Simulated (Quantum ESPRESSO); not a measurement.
# FeClO (Pmmn) in Quantum ESPRESSO: equation of state

Aim: energy against volume of FeClO in PBEsol, for its equilibrium volume and stiffness.

All numbers are computed with Quantum ESPRESSO 7.5; they aren't measurements. Logs are shortened: lines on timing, memory, paths and dates and some standing lists are left out, and cuts for length are marked.

### 1 The crystal as given

Symmetry: Pmmn, No. 59, orthorhombic system. The conventional cell has a = 3.300 Å, b = 3.750 Å, c = 7.650 Å, α = 90.00°, β = 90.00°, γ = 90.00°. Around Cl (site symmetry mm2) lie 2 Fe at 2.29 Å. O (site symmetry mm2) is surrounded by 4 Fe at 1.88 to 2.15 Å.

### 2 Single point, PBEsol, collinear spin, ferromagnetic start, 14.83 Å³/atom

Contents of pw.in:

```
&CONTROL
  calculation = 'scf'
  prefix = 'pwscf'
  outdir = './tmp'
  pseudo_dir = './pseudo'
  tprnfor = .true.
  tstress = .true.
  disk_io = 'nowf'
/
&SYSTEM
  ibrav = 0
  nat = 6
  ntyp = 3
  ecutwfc = 56
  ecutrho = 448
  nbnd = 42
  occupations = 'smearing'
  smearing = 'fd'
  degauss = 0.00367493
  nspin = 2
  starting_magnetization(1) = 0.1875
  starting_magnetization(2) = 0
  starting_magnetization(3) = 0
/
&ELECTRONS
  conv_thr = 1.2d-09
  electron_maxstep = 120
  mixing_beta = 0.3
/
ATOMIC_SPECIES
Fe    55.8450 fe_pbesol_v1.5.uspp.F.UPF
Cl    35.4500 cl_pbesol_v1.4.uspp.F.UPF
O     15.9990 o_pbesol_v1.2.uspp.F.UPF
CELL_PARAMETERS angstrom
   3.2326341588    0.0000000000    0.0000000000
   0.0000000000    3.6734479077    0.0000000000
   0.0000000000    0.0000000000    7.4938337317
ATOMIC_POSITIONS crystal
Fe     0.5000000000    0.0000000000    0.9030000000
Fe     0.0000000000    0.5000000000    0.0970000000
Cl     0.0000000000    0.0000000000    0.6950000000
Cl     0.5000000000    0.5000000000    0.3050000000
O      0.0000000000    0.0000000000    0.0830000000
O      0.5000000000    0.5000000000    0.9170000000
K_POINTS automatic
8 7 4 0 0 0
```

Potentials or basis: GBRV 1.5 PBEsol.

On the command line:

```sh
> OMP_NUM_THREADS=1 mpirun -n 2 pw.x -nk 2 -in pw.in > pw.out
```

pw.out:

```text
This program is part of the open-source Quantum ESPRESSO suite
     for quantum simulation of materials; please cite
[... 6 lines left out ...]
     using ibrav=0 with symmetry is DISCOURAGED, use correct ibrav instead

     K-points division:     npool     =       2
     Subspace diagonalization in iterative solution of the eigenvalue problem:
     a serial algorithm will be used

     G-vector sticks info
     --------------------
     sticks:   dense  smooth     PW     G-vecs:    dense   smooth      PW
     Sum        1515     757    221                96161    34047    5461

     Using Slab Decomposition

     bravais-lattice index     =            0
     lattice parameter (alat)  =       6.1088  a.u.
     unit-cell volume          =     600.5250 (a.u.)^3
     number of atoms/cell      =            6
     number of atomic types    =            3
     number of electrons       =        58.00
     number of Kohn-Sham states=           42
     kinetic-energy cutoff     =      56.0000  Ry
     charge density cutoff     =     448.0000  Ry
     scf convergence threshold =      1.2E-09
     mixing beta               =       0.3000
     number of iterations used =            8  plain     mixing
     Exchange-correlation= SLA  PW   PSX  PSC
                           (   1   4  10   8   0   0   0)

     celldm(1)=   6.108793  celldm(2)=   0.000000  celldm(3)=   0.000000
     celldm(4)=   0.000000  celldm(5)=   0.000000  celldm(6)=   0.000000

     crystal axes: (cart. coord. in units of alat)
               a(1) = (   1.000000   0.000000   0.000000 )
               a(2) = (   0.000000   1.136364   0.000000 )
               a(3) = (   0.000000   0.000000   2.318182 )

     reciprocal axes: (cart. coord. in units 2 pi/alat)
               b(1) = (  1.000000  0.000000  0.000000 )
               b(2) = (  0.000000  0.880000  0.000000 )
               b(3) = (  0.000000  0.000000  0.431373 )

     PseudoPot. # 1 for Fe read from file:
     fe_pbesol_v1.5.uspp.F.UPF
     Pseudo is Ultrasoft + core correction, Zval = 16.0
     Generated by new atomic code, or converted to UPF format
     Using radial grid of  861 points,  6 beta functions with:
                l(1) =   0
                l(2) =   0
                l(3) =   1
                l(4) =   1
                l(5) =   2
                l(6) =   2
     Q(r) pseudized with  8 coefficients,  rinner =    1.000   1.000   1.000
                                                       1.000   1.000

     PseudoPot. # 2 for Cl read from file:
     cl_pbesol_v1.4.uspp.F.UPF
     Pseudo is Ultrasoft + core correction, Zval =  7.0
     Generated by new atomic code, or converted to UPF format
     Using radial grid of  909 points,  6 beta functions with:
                l(1) =   0
                l(2) =   0
                l(3) =   1
                l(4) =   1
                l(5) =   2
                l(6) =   2
     Q(r) pseudized with  8 coefficients,  rinner =    1.300   1.300   1.300
                                                       1.300   1.300

     PseudoPot. # 3 for O  read from file:
     o_pbesol_v1.2.uspp.F.UPF
     Pseudo is Ultrasoft + core correction, Zval =  6.0
     Generated by new atomic code, or converted to UPF format
     Using radial grid of  737 points,  5 beta functions with:
                l(1) =   0
                l(2) =   0
                l(3) =   1
                l(4) =   1
                l(5) =   2
     Q(r) pseudized with  8 coefficients,  rinner =    0.900   0.900   0.900
                                                       0.900   0.900

     atomic species   valence    mass     pseudopotential
     Fe               16.00    55.84500     Fe( 1.00)
     Cl                7.00    35.45000     Cl( 1.00)
     O                 6.00    15.99900     O ( 1.00)

     Starting magnetic structure
     atomic species   magnetization
     Fe              0.188
     Cl              0.000
     O               0.000

      8 Sym. Ops., with inversion, found ( 4 have fractional translation)

   Cartesian axes

[... 44 lines left out ...]
     ethr =  7.06E-05,  avg # of iterations =  1.9

     negative rho (up, down):  1.506E-02 1.458E-02

     total energy              =    -631.35981946 Ry
     estimated scf accuracy    <       0.00665402 Ry

     total magnetization       =     6.52 Bohr mag/cell
     absolute magnetization    =     6.54 Bohr mag/cell

     iteration #  6     ecut=    56.00 Ry     beta= 0.30
     Davidson diagonalization with overlap
     ethr =  1.15E-05,  avg # of iterations =  3.6

     negative rho (up, down):  1.506E-02 1.453E-02

     total energy              =    -631.36137425 Ry
     estimated scf accuracy    <       0.01319980 Ry

     total magnetization       =     6.94 Bohr mag/cell
     absolute magnetization    =     6.96 Bohr mag/cell
[... 79 lines left out ...]
     total energy              =    -631.36399134 Ry
     estimated scf accuracy    <       0.00000018 Ry

     total magnetization       =     7.33 Bohr mag/cell
     absolute magnetization    =     7.35 Bohr mag/cell

     iteration # 14     ecut=    56.00 Ry     beta= 0.30
     Davidson diagonalization with overlap
     ethr =  3.05E-10,  avg # of iterations =  4.5

     negative rho (up, down):  1.513E-02 1.435E-02

     total energy              =    -631.36399156 Ry
     estimated scf accuracy    <       0.00000014 Ry

     total magnetization       =     7.33 Bohr mag/cell
     absolute magnetization    =     7.35 Bohr mag/cell

     iteration # 15     ecut=    56.00 Ry     beta= 0.30
     Davidson diagonalization with overlap
     ethr =  2.47E-10,  avg # of iterations =  1.3

     negative rho (up, down):  1.513E-02 1.435E-02

     total energy              =    -631.36399162 Ry
     estimated scf accuracy    <          4.0E-09 Ry

     total magnetization       =     7.33 Bohr mag/cell
     absolute magnetization    =     7.35 Bohr mag/cell

     iteration # 16     ecut=    56.00 Ry     beta= 0.30
     Davidson diagonalization with overlap
     ethr =  6.94E-12,  avg # of iterations =  2.7

     negative rho (up, down):  1.513E-02 1.435E-02

     total energy              =    -631.36399165 Ry
     estimated scf accuracy    <          2.4E-09 Ry

     total magnetization       =     7.33 Bohr mag/cell
     absolute magnetization    =     7.35 Bohr mag/cell

     iteration # 17     ecut=    56.00 Ry     beta= 0.30
     Davidson diagonalization with overlap
     ethr =  4.21E-12,  avg # of iterations =  2.0

     negative rho (up, down):  1.513E-02 1.435E-02

     Magnetic moment per site  (integrated on atomic sphere of radius R)
     atom   1 (R=0.235)  charge= 12.7207  magn=  2.8331
     atom   2 (R=0.235)  charge= 12.7207  magn=  2.8331
     atom   3 (R=0.287)  charge=  4.8077  magn=  0.1517
     atom   4 (R=0.287)  charge=  4.8077  magn=  0.1517
     atom   5 (R=0.235)  charge=  5.0987  magn=  0.2412
     atom   6 (R=0.235)  charge=  5.0987  magn=  0.2412

     End of self-consistent calculation

     Number of k-points >= 100: set verbosity='high' to print the bands.

     the Fermi energy is     7.4117 ev

!    total energy              =    -631.36399167 Ry
     estimated scf accuracy    <          3.5E-10 Ry
     smearing contrib. (-TS)   =      -0.00208830 Ry
     internal energy E=F+TS    =    -631.36190337 Ry

     The total energy is F=E-TS. E is the sum of the following terms:
     one-electron contribution =    -692.05207928 Ry
     hartree contribution      =     367.23884217 Ry
     xc contribution           =     -91.07539942 Ry
     ewald contribution        =    -215.47326686 Ry

     total magnetization       =     7.33 Bohr mag/cell
     absolute magnetization    =     7.35 Bohr mag/cell

     convergence has been achieved in  17 iterations

     negative rho (up, down):  1.513E-02 1.435E-02

     Forces acting on atoms (cartesian axes, Ry/au):

     atom    1 type  1   force =     0.00000000    0.00000000    0.00703744
     atom    2 type  1   force =     0.00000000    0.00000000   -0.00703744
     atom    3 type  2   force =     0.00000000    0.00000000   -0.05084979
     atom    4 type  2   force =     0.00000000    0.00000000    0.05084979
     atom    5 type  3   force =     0.00000000    0.00000000   -0.01013479
     atom    6 type  3   force =     0.00000000    0.00000000    0.01013479

     Total force =     0.073999     Total SCF correction =     0.000037

     Computing stress (Cartesian axis) and pressure

     negative rho (up, down):  1.513E-02 1.435E-02
          total   stress  (Ry/bohr**3)                   (kbar)     P=       87.12
   0.00041194   0.00000000   0.00000000           60.60        0.00        0.00
   0.00000000   0.00069387   0.00000000            0.00      102.07        0.00
   0.00000000   0.00000000   0.00067098            0.00        0.00       98.70

=------------------------------------------------------------------------------=
   JOB DONE.
=------------------------------------------------------------------------------=
```

Run time: 4.5 min. Hardware: 2 MPI ranks of Arm Neoverse V2, shared host; peak memory 0.84 GiB.

What came out:

* Free energy: -8590.1447 eV
* Pressure: 8.7 GPa
* Largest force: 1.307 eV/Å
* Band gap on the k mesh: none (metal or under the smearing width)
* Net moment: 7.33 μB per cell
* Absolute moment: 7.35 μB per cell
* Site moments: Fe +2.83; Cl +0.15; O +0.24 μB
* Valence electrons inside the program's atomic spheres: Fe 12.72; Cl 4.81; O 5.10

Caveat: this functional lacks dispersion, which binds the layers, so the pressure and a relaxed spacing across them are unreliable; semilocal functionals often make such compounds metallic where correlation or magnetic order opens a gap, which also shifts bond lengths; only a ferromagnetic start was run, and an antiferromagnetic order may lie lower in energy; forces of over 1 eV/Å show positions far from the minimum, so gaps and moduli don't describe the material at rest.

### 3 Single point, PBEsol, collinear spin, ferromagnetic start, 15.15 Å³/atom

Changes to pw.in since step 2:

```diff
@@ -34,5 +34,5 @@
 CELL_PARAMETERS angstrom
-   3.2326341588    0.0000000000    0.0000000000
-   0.0000000000    3.6734479077    0.0000000000
-   0.0000000000    0.0000000000    7.4938337317
+   3.2553999381    0.0000000000    0.0000000000
+   0.0000000000    3.6993181115    0.0000000000
+   0.0000000000    0.0000000000    7.5466089475
 ATOMIC_POSITIONS crystal
```

Potentials or basis: GBRV 1.5 PBEsol.

On the command line:

```sh
> OMP_NUM_THREADS=1 mpirun -n 2 pw.x -nk 2 -in pw.in > pw.out
```

Wall time 4.1 min (2 MPI ranks of Arm Neoverse V2, shared host); peak memory 0.86 GiB.

Results (log left out):

* Free energy: -8590.2315 eV
* Pressure: 6.0 GPa
* Largest force: 1.086 eV/Å
* Band gap on the k mesh: none (metal or under the smearing width)
* Net moment: 7.43 μB per cell
* Absolute moment: 7.45 μB per cell
* Site moments: Fe +2.88; Cl +0.16; O +0.24 μB
* Valence electrons inside the program's atomic spheres: Fe 12.75; Cl 4.85; O 5.12

Caveat: this functional lacks dispersion, which binds the layers, so the pressure and a relaxed spacing across them are unreliable; semilocal functionals often make such compounds metallic where correlation or magnetic order opens a gap, which also shifts bond lengths; only a ferromagnetic start was run, and an antiferromagnetic order may lie lower in energy; forces of over 1 eV/Å show positions far from the minimum, so gaps and moduli don't describe the material at rest.

### 4 Single point, PBEsol, collinear spin, ferromagnetic start, 15.46 Å³/atom

Changes to pw.in since step 3:

```diff
@@ -34,5 +34,5 @@
 CELL_PARAMETERS angstrom
-   3.2553999381    0.0000000000    0.0000000000
-   0.0000000000    3.6993181115    0.0000000000
-   0.0000000000    0.0000000000    7.5466089475
+   3.2778516817    0.0000000000    0.0000000000
+   0.0000000000    3.7248314564    0.0000000000
+   0.0000000000    0.0000000000    7.5986561711
 ATOMIC_POSITIONS crystal
```

On the command line:

```sh
> OMP_NUM_THREADS=1 mpirun -n 2 pw.x -nk 2 -in pw.in > pw.out
```

It took 4.2 min on 2 MPI ranks of Arm Neoverse V2, shared host; peak memory 0.88 GiB.

Results (log left out):

- Free energy: -8590.2878 eV
- Pressure: 3.5 GPa
- Largest force: 0.884 eV/Å
- Band gap on the k mesh: none (metal or under the smearing width)
- Net moment: 7.53 μB per cell
- Absolute moment: 7.55 μB per cell
- Site moments: Fe +2.93; Cl +0.16; O +0.24 μB
- Valence electrons inside the program's atomic spheres: Fe 12.78; Cl 4.89; O 5.14

Caveat: this functional lacks dispersion, which binds the layers, so the pressure and a relaxed spacing across them are unreliable; semilocal functionals often make such compounds metallic where correlation or magnetic order opens a gap, which also shifts bond lengths; only a ferromagnetic start was run, and an antiferromagnetic order may lie lower in energy.

### 5 Single point, PBEsol, collinear spin, ferromagnetic start, 15.78 Å³/atom

Changes to pw.in since step 4:

```diff
@@ -34,5 +34,5 @@
 CELL_PARAMETERS angstrom
-   3.2778516817    0.0000000000    0.0000000000
-   0.0000000000    3.7248314564    0.0000000000
-   0.0000000000    0.0000000000    7.5986561711
+   3.3000000000    0.0000000000    0.0000000000
+   0.0000000000    3.7500000000    0.0000000000
+   0.0000000000    0.0000000000    7.6500000000
 ATOMIC_POSITIONS crystal
```

On the command line:

```sh
> OMP_NUM_THREADS=1 mpirun -n 2 pw.x -nk 2 -in pw.in > pw.out
```

Run time: 4.3 min. Hardware: 2 MPI ranks of Arm Neoverse V2, shared host; peak memory 0.88 GiB.

The run converged. Its results:

- Free energy: -8590.3176 eV
- Pressure: 1.4 GPa
- Largest force: 0.702 eV/Å
- Band gap on the k mesh: none (metal or under the smearing width)
- Net moment: 7.65 μB per cell
- Absolute moment: 7.68 μB per cell
- Site moments: Fe +2.98; Cl +0.17; O +0.25 μB
- Valence electrons inside the program's atomic spheres: Fe 12.81; Cl 4.93; O 5.16

Caveat: this functional lacks dispersion, which binds the layers, so the pressure and a relaxed spacing across them are unreliable; semilocal functionals often make such compounds metallic where correlation or magnetic order opens a gap, which also shifts bond lengths; only a ferromagnetic start was run, and an antiferromagnetic order may lie lower in energy.

### 6 Single point, PBEsol, collinear spin, ferromagnetic start, 16.09 Å³/atom

Changes to pw.in since step 5:

```diff
@@ -34,5 +34,5 @@
 CELL_PARAMETERS angstrom
-   3.3000000000    0.0000000000    0.0000000000
-   0.0000000000    3.7500000000    0.0000000000
-   0.0000000000    0.0000000000    7.6500000000
+   3.3218549415    0.0000000000    0.0000000000
+   0.0000000000    3.7748351609    0.0000000000
+   0.0000000000    0.0000000000    7.7006637281
 ATOMIC_POSITIONS crystal
```

Potentials or basis: GBRV 1.5 PBEsol.

On the command line:

```sh
> OMP_NUM_THREADS=1 mpirun -n 2 pw.x -nk 2 -in pw.in > pw.out
```

Run time: 4.3 min. Hardware: 2 MPI ranks of Arm Neoverse V2, shared host; peak memory 0.92 GiB.

It converged, with:

```yaml
Free_energy: -8590.3237 eV
Pressure: -0.4 GPa
Largest_force: 0.625 eV/Å
Band_gap_on_the_k_mesh: none (metal or under the smearing width)
Net_moment: 7.78 μB per cell
Absolute_moment: 7.81 μB per cell
Site_moments: Fe +3.03; Cl +0.18; O +0.25 μB
Valence_electrons_inside_the_program's_atomic_spheres: Fe 12.84; Cl 4.97; O 5.18
```

Caveat: this functional lacks dispersion, which binds the layers, so the pressure and a relaxed spacing across them are unreliable; semilocal functionals often make such compounds metallic where correlation or magnetic order opens a gap, which also shifts bond lengths; only a ferromagnetic start was run, and an antiferromagnetic order may lie lower in energy.

### 7 Single point, PBEsol, collinear spin, ferromagnetic start, 16.41 Å³/atom

Changes to pw.in since step 6:

```diff
@@ -34,5 +34,5 @@
 CELL_PARAMETERS angstrom
-   3.3218549415    0.0000000000    0.0000000000
-   0.0000000000    3.7748351609    0.0000000000
-   0.0000000000    0.0000000000    7.7006637281
+   3.3434260326    0.0000000000    0.0000000000
+   0.0000000000    3.7993477643    0.0000000000
+   0.0000000000    0.0000000000    7.7506694392
 ATOMIC_POSITIONS crystal
```

On the command line:

```sh
> OMP_NUM_THREADS=1 mpirun -n 2 pw.x -nk 2 -in pw.in > pw.out
```

Run time: 4.1 min. Hardware: 2 MPI ranks of Arm Neoverse V2, shared host; peak memory 0.92 GiB.

The run converged. Its results:

* Free energy: -8590.3095 eV
* Pressure: -2.1 GPa
* Largest force: 0.716 eV/Å
* Band gap on the k mesh: none (metal or under the smearing width)
* Net moment: 7.91 μB per cell
* Absolute moment: 7.93 μB per cell
* Site moments: Fe +3.08; Cl +0.18; O +0.25 μB
* Valence electrons inside the program's atomic spheres: Fe 12.86; Cl 5.00; O 5.20

Caveat: this functional lacks dispersion, which binds the layers, so the pressure and a relaxed spacing across them are unreliable; semilocal functionals often make such compounds metallic where correlation or magnetic order opens a gap, which also shifts bond lengths; only a ferromagnetic start was run, and an antiferromagnetic order may lie lower in energy.

### 8 Single point, PBEsol, collinear spin, ferromagnetic start, 16.72 Å³/atom

Changes to pw.in since step 7:

```diff
@@ -34,5 +34,5 @@
 CELL_PARAMETERS angstrom
-   3.3434260326    0.0000000000    0.0000000000
-   0.0000000000    3.7993477643    0.0000000000
-   0.0000000000    0.0000000000    7.7506694392
+   3.3647223140    0.0000000000    0.0000000000
+   0.0000000000    3.8235480841    0.0000000000
+   0.0000000000    0.0000000000    7.8000380915
 ATOMIC_POSITIONS crystal
```

On the command line:

```sh
> OMP_NUM_THREADS=1 mpirun -n 2 pw.x -nk 2 -in pw.in > pw.out
```

It took 4.5 min on 2 MPI ranks of Arm Neoverse V2, shared host; peak memory 0.94 GiB.

Results (log left out):

```yaml
Free_energy: -8590.2767 eV
Pressure: -3.5 GPa
Largest_force: 0.799 eV/Å
Band_gap_on_the_k_mesh: none (metal or under the smearing width)
Net_moment: 8.05 μB per cell
Absolute_moment: 8.07 μB per cell
Site_moments: Fe +3.14; Cl +0.19; O +0.26 μB
Valence_electrons_inside_the_program's_atomic_spheres: Fe 12.89; Cl 5.04; O 5.22
```

Caveat: this functional lacks dispersion, which binds the layers, so the pressure and a relaxed spacing across them are unreliable; semilocal functionals often make such compounds metallic where correlation or magnetic order opens a gap, which also shifts bond lengths; only a ferromagnetic start was run, and an antiferromagnetic order may lie lower in energy.

### 9 Equation of state, PBEsol, collinear spin, ferromagnetic start

Potentials or basis: GBRV 1.5 PBEsol.

No new run: the results of the series are fitted here.

What came out:

```yaml
Equilibrium_volume: 16.03 Å³/atom
Bulk_modulus_at_fixed_shape_and_positions: 91 GPa
Pressure_derivative_of_the_bulk_modulus: 5.5
```

Energy against volume, from the lowest point:
| volume (Å³/atom) | energy (meV/atom) |
| --- | --- |
| 14.831 | 29.83 |
| 15.147 | 15.36 |
| 15.463 | 5.98 |
| 15.778 | 1.02 |
| 16.094 | 0.00 |
| 16.409 | 2.37 |
| 16.725 | 7.83 |

Caveat: the cell was scaled at fixed shape and fractional positions, which overstates the stiffness of a crystal with free parameters, most of all of layers and chains; this functional lacks dispersion, which binds the layers, so the pressure and a relaxed spacing across them are unreliable.
